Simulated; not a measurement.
Program: an electronic-structure code.

The input (input.yaml):

```yaml
crystal:
  lattice:
    - [-2.292736, 3.971135, 6.57976]
    - [4.585472, 0.0, 6.57976]
    - [4.585472, 7.94227, 0.0]
  atoms:
    - { symbol: Si, position: [0.75289366, 0.07984507, 0.04124127] }
    - { symbol: Si, position: [0.00061228, 0.16440873, 0.08057104] }
    - { symbol: Si, position: [0.16838431, 0.33100236, 0.24932169] }
    - { symbol: Si, position: [0.07832373, 0.75631827, 0.04129029] }
    - { symbol: Si, position: [0.16080601, 0.00524117, 0.33645948] }
    - { symbol: Si, position: [0.33408629, 0.1648574, 0.98818702] }
    - { symbol: Mo, position: [-0.00063961, 0.49952402, -0.00069555] }
    - { symbol: Mo, position: [0.33536669, 0.83227998, 0.08220189] }
    - { symbol: Mo, position: [0.41639968, 0.42237253, 0.04082999] }
    - { symbol: Si, position: [0.73389397, 0.07816706, 0.55179603] }
    - { symbol: Si, position: [-0.00284198, 0.16557892, 0.57974193] }
    - { symbol: Si, position: [0.17012083, 0.33113175, 0.75324393] }
    - { symbol: Si, position: [0.07711963, 0.75579169, 0.54067265] }
    - { symbol: Si, position: [0.1809624, 0.00506422, 0.82635606] }
    - { symbol: Si, position: [0.33617705, 0.16273395, 0.50439101] }
    - { symbol: Mo, position: [-0.00121194, 0.50119055, 0.49922872] }
    - { symbol: Mo, position: [0.32869229, 0.83723062, 0.58261542] }
    - { symbol: Mo, position: [0.41817332, 0.41407942, 0.53990087] }
    - { symbol: Si, position: [0.25093321, 0.58024246, 0.28986382] }
    - { symbol: Si, position: [0.49990313, 0.66537783, 0.33066134] }
    - { symbol: Si, position: [0.66257659, 0.8341077, 0.51081212] }
    - { symbol: Si, position: [0.5769013, 0.25344744, 0.29068798] }
    - { symbol: Si, position: [0.6628092, 0.49808552, 0.58886539] }
    - { symbol: Si, position: [0.8289567, 0.67006208, 0.24862026] }
    - { symbol: Mo, position: [0.49779628, 0.00067078, 0.24938045] }
    - { symbol: Mo, position: [0.82925609, 0.33186, 0.33534712] }
    - { symbol: Mo, position: [0.91625943, 0.91750621, 0.28963747] }
    - { symbol: Si, position: [0.25842929, 0.57830683, 0.79141702] }
    - { symbol: Si, position: [0.50199932, 0.68191879, 0.82862421] }
    - { symbol: Si, position: [0.66157151, 0.84048478, -0.00628155] }
    - { symbol: Si, position: [0.5773356, 0.23542142, 0.79206788] }
    - { symbol: Si, position: [0.66351265, 0.50270137, 0.08581994] }
    - { symbol: Si, position: [0.82991213, 0.67297755, 0.74496874] }
    - { symbol: Mo, position: [0.8282682, 0.33180536, 0.83325746] }
    - { symbol: Mo, position: [0.91626813, 0.91925976, 0.79239723] }
magnetization:
  spin_polarized: true
total_charge: -1
basis:
  ecutwfc: 420.0
kpoints:
  mp_grid: { grid: [2, 2, 1] }
hamiltonian:
  xc: pbe
  pseudopotentials: { kind: paw, paw: { folder: soft_1 } }
scf:
  occupations: { method: gaussian, width: 0.05 }
  lower_state_search: "off"
  max_iter: 71
neb:
  images: 7
  f_tol: 0.05
  initial_path: idpp
  max_iterations: 8
  optimiser: bfgs
  spring: 10.0
  final_atoms:
    - { symbol: Si, position: [0.75359327, 0.08096299, 0.04301019] }
    - { symbol: Si, position: [0.0027714, 0.16362057, 0.08344765] }
    - { symbol: Si, position: [0.16945461, 0.33152224, 0.25234108] }
    - { symbol: Si, position: [0.0805401, 0.75509323, 0.04209772] }
    - { symbol: Si, position: [0.16914654, -0.0023594, 0.34457554] }
    - { symbol: Si, position: [0.32864292, 0.17102826, 0.99661619] }
    - { symbol: Mo, position: [0.0021104, 0.50271196, -0.0024554] }
    - { symbol: Mo, position: [0.33312003, 0.83412779, 0.08358161] }
    - { symbol: Mo, position: [0.4164726, 0.41572247, 0.04315528] }
    - { symbol: Si, position: [0.7557125, 0.07355062, 0.54140557] }
    - { symbol: Si, position: [0.00323242, 0.16146024, 0.5794372] }
    - { symbol: Si, position: [0.16837326, 0.33458525, 0.75321773] }
    - { symbol: Si, position: [0.09852555, 0.7545169, 0.5407911] }
    - { symbol: Si, position: [0.17117657, -0.00422891, 0.82848033] }
    - { symbol: Si, position: [0.32892552, 0.15103928, 0.50649582] }
    - { symbol: Mo, position: [0.00203082, 0.50364878, 0.49955456] }
    - { symbol: Mo, position: [0.49671549, 1.00309407, 0.75030743] }
    - { symbol: Mo, position: [0.41471384, 0.41555853, 0.54053415] }
    - { symbol: Si, position: [0.25412123, 0.57921706, 0.29171593] }
    - { symbol: Si, position: [0.49371258, 0.6702677, 0.33924379] }
    - { symbol: Si, position: [0.6519236, 0.82988902, 0.504219] }
    - { symbol: Si, position: [0.57758358, 0.2536411, 0.29159588] }
    - { symbol: Si, position: [0.66109321, 0.50188243, 0.58792767] }
    - { symbol: Si, position: [0.83147538, 0.66842303, 0.24695548] }
    - { symbol: Mo, position: [0.50167028, -0.00344821, 0.25069659] }
    - { symbol: Mo, position: [0.83435547, 0.33258213, 0.3335475] }
    - { symbol: Mo, position: [0.91148866, 0.91563787, 0.29201973] }
    - { symbol: Si, position: [0.2555134, 0.59792122, 0.78114702] }
    - { symbol: Si, position: [0.49965892, 0.6693747, 0.82173053] }
    - { symbol: Si, position: [0.66850458, 0.8318631, 0.00219656] }
    - { symbol: Si, position: [0.57814586, 0.25478247, 0.79225928] }
    - { symbol: Si, position: [0.66381953, 0.50290831, 0.08428418] }
    - { symbol: Si, position: [0.83572414, 0.66905472, 0.7440129] }
    - { symbol: Mo, position: [0.83278326, 0.33319642, 0.83363072] }
    - { symbol: Mo, position: [0.91983612, 0.91381825, 0.79288883] }
  order_check: true
```

Command:

```bash
$ dft run input.yaml --threads 4 --pin off --max-ram 10240MiB --backend cpu --events-out ev --progress --plain --runs-dir out
```

What does the program answer?

The program refused the input.

```
Error: YAML parse error: error: line 61 column 14: unknown variant `bfgs`, expected one of quadratic_models, fire, lbfgs
  --> <input>:61:14
   |
59 |   initial_path: idpp
60 |   max_iterations: 8
61 |   optimiser: bfgs
   |              ^ unknown variant `bfgs`, expected one of quadratic_models, fire, lbfgs
62 |   spring: 10.0
63 |   final_atoms:
```

Timing: the PBE path search behind this (35 atoms in its input) lasted 0.03 s of wall time on 4 threads of Arm Neoverse V2. The host was shared, so the time is rough. The program was a development build.
